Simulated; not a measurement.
# BHBr (quartet): PBE, r2SCAN, PBE0, B3LYP over vertical spin and charge gaps and displaced geometries, cc-pVDZ, part 2 of 3

Gaussian basis; cc-pVDZ, all electrons in the functionals.

### 13 r2SCAN, charge 1, quintet

in.yaml reads:

```yaml
crystal:
  periodic: [false, false, false]
  atoms:
    - {symbol: B, position_ang: [0.000000, -0.188124, 1.715115]}
    - {symbol: Br, position_ang: [0.000000, 0.011759, -0.252218]}
    - {symbol: H, position_ang: [0.000000, 1.085637, 1.598465]}
basis:
  gaussian: {orbitals: cc-pVDZ}
total_charge: 1
magnetization: {spin_polarized: true, initial_magnetization: 4}
hamiltonian: {xc: {name: r2SCAN}}
output: {forces: true}
```

Started as:

```console
dft run in.yaml --threads 1 --pin off --events-out ev --progress --plain --max-ram 2393MiB
```

The program printed:

```text
Functional definition: r2SCAN
  name "r2SCAN"
  cite "Furness, Kaplan, Ning, Perdew & Sun, J. Phys. Chem. Lett. 11, 8208 (2020) doi:10.1021/acs.jpclett.0c02405"
  cite "Furness, Kaplan, Ning, Perdew & Sun, J. Phys. Chem. Lett. 11, 9248 (2020) doi:10.1021/acs.jpclett.0c03077"
  parent r2scan
  parameter k0 = 0.174
  parameter k1 = 0.065
  parameter a1 = 4.9479
  exchange = r2scan_x(k0 = k0, k1 = k1, a1 = a1)
  correlation = r2scan_c
572 factors; their error is unknown
mean field evaluation 1: about -70716.3670 eV, gradient 1.8e1 eV
mean field evaluation 2: about -70714.2649 eV, gradient 2.5e1 eV
mean field evaluation 4: about -70719.3733 eV, gradient 1.1e0 eV
mean field evaluation 8: about -70719.3795 eV, gradient 1.7e-2 eV
mean field evaluation 16: about -70719.3548 eV, gradient 1.6e-5 eV
mean field evaluation 32: about -70718.9512 eV, gradient 4.0e0 eV
mean field -70719.35475202 eV, -2598.8883518366 hartree, gradient 1.6e-5 eV, S^2 6.006053; 4 other end points of the search recorded, 0 dependent functions left out
the calculation of the forces begins
reference -70719.35476043 eV, -2598.8883521456 hartree; 22, 18 occupied and 24, 28 virtual orbitals, 572 factors
Total energy: -70719.35476043 eV, -2598.8883521456 hartree
Atom 0 at     0.000000    -0.188124     1.715115 Å, force     0.000000    -1.310541     1.902067 eV/Å
Atom 1 at     0.000000     0.011759    -0.252218 Å, force     0.000000     0.178449    -1.806214 eV/Å
Atom 2 at     0.000000     1.085637     1.598465 Å, force    -0.000000     1.132092    -0.095853 eV/Å
Dipole moment:     0.000000     0.219959     0.145358 e Å
```

Run time: 4 s. Hardware: 1 thread of INTEL XEON PLATINUM 8581C at 2.10GHz, shared host.

From the report: ⟨S²⟩ of the determinant 6.006 (pure quintet: 6.00).

From charge 0, quartet: +280.3 kcal/mol.

### 14 r2SCAN, displaced geometry v1

in.yaml reads:

```yaml
crystal:
  periodic: [false, false, false]
  atoms:
    - {symbol: B, position_ang: [0.000208, -0.174536, 1.725421]}
    - {symbol: Br, position_ang: [-0.000625, 0.009204, -0.253065]}
    - {symbol: H, position_ang: [0.047339, 1.142392, 1.555005]}
basis:
  gaussian: {orbitals: cc-pVDZ}
magnetization: {spin_polarized: true, initial_magnetization: 3}
hamiltonian: {xc: {name: r2SCAN}}
```

Same command.

The program printed, shortened:

```text
Functional definition: r2SCAN
  name "r2SCAN"
  cite "Furness, Kaplan, Ning, Perdew & Sun, J. Phys. Chem. Lett. 11, 8208 (2020) doi:10.1021/acs.jpclett.0c02405"
  cite "Furness, Kaplan, Ning, Perdew & Sun, J. Phys. Chem. Lett. 11, 9248 (2020) doi:10.1021/acs.jpclett.0c03077"
  parent r2scan
[...]
572 factors; their error is unknown
[...]
mean field -70731.50813707 eV, -2599.3349804993 hartree, gradient 4.8e-5 eV, S^2 3.756131; 0 other end points of the search recorded, 0 dependent functions left out
reference -70731.50814508 eV, -2599.3349807934 hartree; 22, 19 occupied and 24, 27 virtual orbitals, 572 factors
Total energy: -70731.50814508 eV, -2599.3349807934 hartree
```

Run time: 1.6 s. Hardware: 1 thread of INTEL XEON PLATINUM 8581C at 2.10GHz, shared host.

From the report: ⟨S²⟩ of the determinant 3.756 (pure quartet: 3.75).

From charge 0, quartet: 0.0 kcal/mol.

### 15 r2SCAN, displaced geometry v2

in.yaml reads:

```yaml
crystal:
  periodic: [false, false, false]
  atoms:
    - {symbol: B, position_ang: [0.144599, -0.195155, 1.704977]}
    - {symbol: Br, position_ang: [-0.020275, 0.013102, -0.250762]}
    - {symbol: H, position_ang: [0.056345, 1.054556, 1.591741]}
basis:
  gaussian: {orbitals: cc-pVDZ}
magnetization: {spin_polarized: true, initial_magnetization: 3}
hamiltonian: {xc: {name: r2SCAN}}
```

The command is unchanged.

The program printed, shortened:

```text
Functional definition: r2SCAN
  name "r2SCAN"
  cite "Furness, Kaplan, Ning, Perdew & Sun, J. Phys. Chem. Lett. 11, 8208 (2020) doi:10.1021/acs.jpclett.0c02405"
  cite "Furness, Kaplan, Ning, Perdew & Sun, J. Phys. Chem. Lett. 11, 9248 (2020) doi:10.1021/acs.jpclett.0c03077"
  parent r2scan
[...]
572 factors; their error is unknown
[...]
mean field -70731.49673970 eV, -2599.3345616535 hartree, gradient 4.0e-5 eV, S^2 3.756332; 0 other end points of the search recorded, 0 dependent functions left out
reference -70731.49674766 eV, -2599.3345619461 hartree; 22, 19 occupied and 24, 27 virtual orbitals, 572 factors
Total energy: -70731.49674766 eV, -2599.3345619461 hartree
```

Wall time 1.6 s (1 thread of INTEL XEON PLATINUM 8581C at 2.10GHz, shared host).

From the report: ⟨S²⟩ of the determinant 3.756 (pure quartet: 3.75).

From charge 0, quartet: +0.3 kcal/mol.

### 16 PBE0, charge 0, quartet

in.yaml reads:

```yaml
crystal:
  periodic: [false, false, false]
  atoms:
    - {symbol: B, position_ang: [0.000000, -0.188124, 1.715115]}
    - {symbol: Br, position_ang: [0.000000, 0.011759, -0.252218]}
    - {symbol: H, position_ang: [0.000000, 1.085637, 1.598465]}
basis:
  gaussian: {orbitals: cc-pVDZ}
magnetization: {spin_polarized: true, initial_magnetization: 3}
hamiltonian: {xc: {name: PBE0}}
output: {orbitals: {seedname: orbitals}}
```

Same command.

The program printed, shortened:

```text
Functional definition: PBE0
  name "PBE0"
  cite "Adamo & Barone, J. Chem. Phys. 110, 6158 (1999) doi:10.1063/1.478522"
  cite "Perdew, Burke & Ernzerhof, Phys. Rev. Lett. 77, 3865 (1996) doi:10.1103/PhysRevLett.77.3865"
  parent pbe
[...]
492 factors; integrals over basis functions are off by at most 9.5e-4 eV
[...]
mean field -70723.07579841 eV, -2599.0250977689 hartree, gradient 3.2e-5 eV, S^2 3.755143; 1 other end points of the search recorded, 0 dependent functions left out
reference -70723.07581845 eV, -2599.0250985055 hartree; 22, 19 occupied and 24, 27 virtual orbitals, 492 factors
Total energy: -70723.07581845 eV, -2599.0250985055 hartree
```

Wall time 1.2 s (1 thread of INTEL XEON PLATINUM 8581C at 2.10GHz, shared host).

From the report: ⟨S²⟩ of the determinant 3.755 (pure quartet: 3.75).

### 17 PBE0, charge 0, doublet

Edit in.yaml of step 16 so:

```diff
@@ -8,3 +8,3 @@
   gaussian: {orbitals: cc-pVDZ}
-magnetization: {spin_polarized: true, initial_magnetization: 3}
+magnetization: {spin_polarized: true, initial_magnetization: 1}
 hamiltonian: {xc: {name: PBE0}}
```

Launched as before.

The program printed, shortened:

```text
Functional definition: PBE0
  name "PBE0"
  cite "Adamo & Barone, J. Chem. Phys. 110, 6158 (1999) doi:10.1063/1.478522"
  cite "Perdew, Burke & Ernzerhof, Phys. Rev. Lett. 77, 3865 (1996) doi:10.1103/PhysRevLett.77.3865"
  parent pbe
[...]
492 factors; integrals over basis functions are off by at most 9.5e-4 eV
[...]
mean field -70726.17127331 eV, -2599.1388543733 hartree, gradient 5.0e-5 eV, S^2 0.754942; 0 other end points of the search recorded, 0 dependent functions left out
reference -70726.17129176 eV, -2599.1388550515 hartree; 21, 20 occupied and 25, 26 virtual orbitals, 492 factors
Total energy: -70726.17129176 eV, -2599.1388550515 hartree
```

It took 1.2 s on 1 thread of INTEL XEON PLATINUM 8581C at 2.10GHz, shared host.

From the report: ⟨S²⟩ of the determinant 0.755 (pure doublet: 0.75).

From charge 0, quartet: -71.4 kcal/mol.

Orbitals, density, ELF and potential are computed afterwards from the orbital file.

Frontier orbitals at PBE0/cc-pVDZ (alpha spin), with the share of their density that lies nearest to each atom:

```csv
orbital,energy (eV),lies on
HOMO-1,-8.70,B1 50 %; Br2 42 %; H3 8 %
HOMO,-7.16,Br2 46 %; B1 37 %; H3 17 %
LUMO,-2.48,B1 75 %; Br2 15 %; H3 10 %
```

ELF in a plane through or near 3 of the atoms.

Ten even steps from '0' (0.00) to '9' (1.00):
```
0000000000000000000000000000
0000000000000012321000000000
0000000000001357888631000000
0000000000002568999873000000
0000012211013679999985100000
0001345554334789999987310000
0013567776556775579987410000
0024688876677623528886410000
0025788522358533448876310000
0025787366427653589986310000
0024786356536448999986310000
0013576244245338999997300000
0001367766785128999997200000
0001246788874115999995100000
0000124678863002799973000000
0000002345431000134310000000
0000000122210000000000000000
0000000000000000000000000000
0000000000000000000000000000
0000000000000000000000000000
```
The map spans 7.8 Å across and 6.5 Å up, centred on the molecule. Atoms in the plane (x, y in Å): B1 (0.5, 0.7), Br2 (-1.3, -0.1), H3 (0.8, -0.6).

On the surface of density 0.002 e/bohr³ the electrostatic potential runs from -0.34 V near Br2 to 1.34 V near B1.

The spin density lies nearest to B1 74 %; Br2 15 %; H3 11 %.

### 18 PBE0, charge 0, sextet

Edit in.yaml of step 17 so:

```diff
@@ -8,3 +8,3 @@
   gaussian: {orbitals: cc-pVDZ}
-magnetization: {spin_polarized: true, initial_magnetization: 1}
+magnetization: {spin_polarized: true, initial_magnetization: 5}
 hamiltonian: {xc: {name: PBE0}}
```

Same command.

The program printed, shortened:

```text
Functional definition: PBE0
  name "PBE0"
  cite "Adamo & Barone, J. Chem. Phys. 110, 6158 (1999) doi:10.1063/1.478522"
  cite "Perdew, Burke & Ernzerhof, Phys. Rev. Lett. 77, 3865 (1996) doi:10.1103/PhysRevLett.77.3865"
  parent pbe
[...]
492 factors; integrals over basis functions are off by at most 9.5e-4 eV
[...]
mean field -70714.81415690 eV, -2598.7214880435 hartree, gradient 6.6e-6 eV, S^2 8.754039; 1 other end points of the search recorded, 0 dependent functions left out
reference -70714.81417699 eV, -2598.7214887819 hartree; 23, 18 occupied and 23, 28 virtual orbitals, 492 factors
Total energy: -70714.81417699 eV, -2598.7214887819 hartree
```

It took 1.6 s on 1 thread of INTEL XEON PLATINUM 8581C at 2.10GHz, shared host.

From the report: ⟨S²⟩ of the determinant 8.754 (pure sextet: 8.75).

From charge 0, quartet: +190.5 kcal/mol.

### 19 PBE0, charge 1, triplet

Edit in.yaml of step 18 so:

```diff
@@ -8,4 +8,5 @@
   gaussian: {orbitals: cc-pVDZ}
-magnetization: {spin_polarized: true, initial_magnetization: 5}
+total_charge: 1
+magnetization: {spin_polarized: true, initial_magnetization: 2}
 hamiltonian: {xc: {name: PBE0}}
-output: {orbitals: {seedname: orbitals}}
+output: {forces: true, orbitals: {seedname: orbitals}}
```

Same command.

The program printed:

```text
Functional definition: PBE0
  name "PBE0"
  cite "Adamo & Barone, J. Chem. Phys. 110, 6158 (1999) doi:10.1063/1.478522"
  cite "Perdew, Burke & Ernzerhof, Phys. Rev. Lett. 77, 3865 (1996) doi:10.1103/PhysRevLett.77.3865"
  parent pbe
  parameter a = 0.25
  parameter kappa = 0.804
  parameter beta = 0.06672455060314922
  exchange = (1 - a)*pbe_x(kappa = kappa, mu = beta*pi^2/3) + a*exact_x
  correlation = pbe_c(beta = beta)
492 factors; integrals over basis functions are off by at most 9.5e-4 eV
mean field evaluation 1: about -70714.8687 eV, gradient 1.0e1 eV
mean field evaluation 2: about -70715.2781 eV, gradient 8.0e0 eV
mean field evaluation 4: about -70715.6383 eV, gradient 8.6e-1 eV
mean field evaluation 8: about -70715.6733 eV, gradient 4.4e-2 eV
mean field evaluation 16: about -70715.6733 eV, gradient 1.3e-4 eV
mean field -70715.67331301 eV, -2598.7530614483 hartree, gradient 2.5e-5 eV, S^2 2.005622; 1 other end points of the search recorded, 0 dependent functions left out
the calculation of the forces begins
reference -70715.67333242 eV, -2598.7530621614 hartree; 21, 19 occupied and 25, 27 virtual orbitals, 492 factors
Total energy: -70715.67333242 eV, -2598.7530621614 hartree
Atom 0 at     0.000000    -0.188124     1.715115 Å, force    -0.000000     0.640998    -1.574932 eV/Å
Atom 1 at     0.000000     0.011759    -0.252218 Å, force     0.000000    -0.511143     0.917557 eV/Å
Atom 2 at     0.000000     1.085637     1.598465 Å, force    -0.000000    -0.129855     0.657375 eV/Å
Dipole moment:     0.000000     0.052914     0.670659 e Å
```

Run time: 1.4 s. Hardware: 1 thread of INTEL XEON PLATINUM 8581C at 2.10GHz, shared host.

From the report: ⟨S²⟩ of the determinant 2.006 (pure triplet: 2.00).

From charge 0, quartet: +170.7 kcal/mol.

### 20 PBE0, charge 1, quintet

Edit in.yaml of step 19 so:

```diff
@@ -9,3 +9,3 @@
 total_charge: 1
-magnetization: {spin_polarized: true, initial_magnetization: 2}
+magnetization: {spin_polarized: true, initial_magnetization: 4}
 hamiltonian: {xc: {name: PBE0}}
```

Same command.

The program printed:

```text
Functional definition: PBE0
  name "PBE0"
  cite "Adamo & Barone, J. Chem. Phys. 110, 6158 (1999) doi:10.1063/1.478522"
  cite "Perdew, Burke & Ernzerhof, Phys. Rev. Lett. 77, 3865 (1996) doi:10.1103/PhysRevLett.77.3865"
  parent pbe
  parameter a = 0.25
  parameter kappa = 0.804
  parameter beta = 0.06672455060314922
  exchange = (1 - a)*pbe_x(kappa = kappa, mu = beta*pi^2/3) + a*exact_x
  correlation = pbe_c(beta = beta)
492 factors; integrals over basis functions are off by at most 9.5e-4 eV
mean field evaluation 1: about -70708.5753 eV, gradient 1.6e1 eV
mean field evaluation 2: about -70708.3450 eV, gradient 1.8e1 eV
mean field evaluation 4: about -70710.8873 eV, gradient 9.1e-1 eV
mean field evaluation 8: about -70710.9404 eV, gradient 2.9e-2 eV
mean field evaluation 16: about -70710.9404 eV, gradient 6.2e-5 eV
mean field -70710.94042506 eV, -2598.5791310240 hartree, gradient 4.0e-6 eV, S^2 6.004638; 1 other end points of the search recorded, 0 dependent functions left out
the calculation of the forces begins
reference -70710.94044618 eV, -2598.5791318002 hartree; 22, 18 occupied and 24, 28 virtual orbitals, 492 factors
Total energy: -70710.94044618 eV, -2598.5791318002 hartree
Atom 0 at     0.000000    -0.188124     1.715115 Å, force     0.000000    -1.221535     1.739049 eV/Å
Atom 1 at     0.000000     0.011759    -0.252218 Å, force    -0.000000     0.181032    -1.618068 eV/Å
Atom 2 at     0.000000     1.085637     1.598465 Å, force     0.000000     1.040503    -0.120981 eV/Å
Dipole moment:     0.000000     0.221155     0.121980 e Å
```

Wall time 1.4 s (1 thread of INTEL XEON PLATINUM 8581C at 2.10GHz, shared host).

From the report: ⟨S²⟩ of the determinant 6.005 (pure quintet: 6.00).

From charge 0, quartet: +279.8 kcal/mol.

### 21 PBE0, displaced geometry v1

in.yaml reads:

```yaml
crystal:
  periodic: [false, false, false]
  atoms:
    - {symbol: B, position_ang: [0.000208, -0.174536, 1.725421]}
    - {symbol: Br, position_ang: [-0.000625, 0.009204, -0.253065]}
    - {symbol: H, position_ang: [0.047339, 1.142392, 1.555005]}
basis:
  gaussian: {orbitals: cc-pVDZ}
magnetization: {spin_polarized: true, initial_magnetization: 3}
hamiltonian: {xc: {name: PBE0}}
output: {orbitals: {seedname: orbitals}}
```

Launched as before.

The program printed, shortened:

```text
Functional definition: PBE0
  name "PBE0"
  cite "Adamo & Barone, J. Chem. Phys. 110, 6158 (1999) doi:10.1063/1.478522"
  cite "Perdew, Burke & Ernzerhof, Phys. Rev. Lett. 77, 3865 (1996) doi:10.1103/PhysRevLett.77.3865"
  parent pbe
[...]
492 factors; integrals over basis functions are off by at most 9.7e-4 eV
[...]
mean field -70723.06906499 eV, -2599.0248503204 hartree, gradient 1.2e-5 eV, S^2 3.755000; 0 other end points of the search recorded, 0 dependent functions left out
reference -70723.06908509 eV, -2599.0248510592 hartree; 22, 19 occupied and 24, 27 virtual orbitals, 492 factors
Total energy: -70723.06908509 eV, -2599.0248510592 hartree
```

It took 1.1 s on 1 thread of INTEL XEON PLATINUM 8581C at 2.10GHz, shared host.

From the report: ⟨S²⟩ of the determinant 3.755 (pure quartet: 3.75).

From charge 0, quartet: +0.2 kcal/mol.

[end of part 2 of 3]

Hardware used for the timed runs behind this: one thread of Intel Xeon Platinum 8581C. The machines were shared, and the program was a development build.
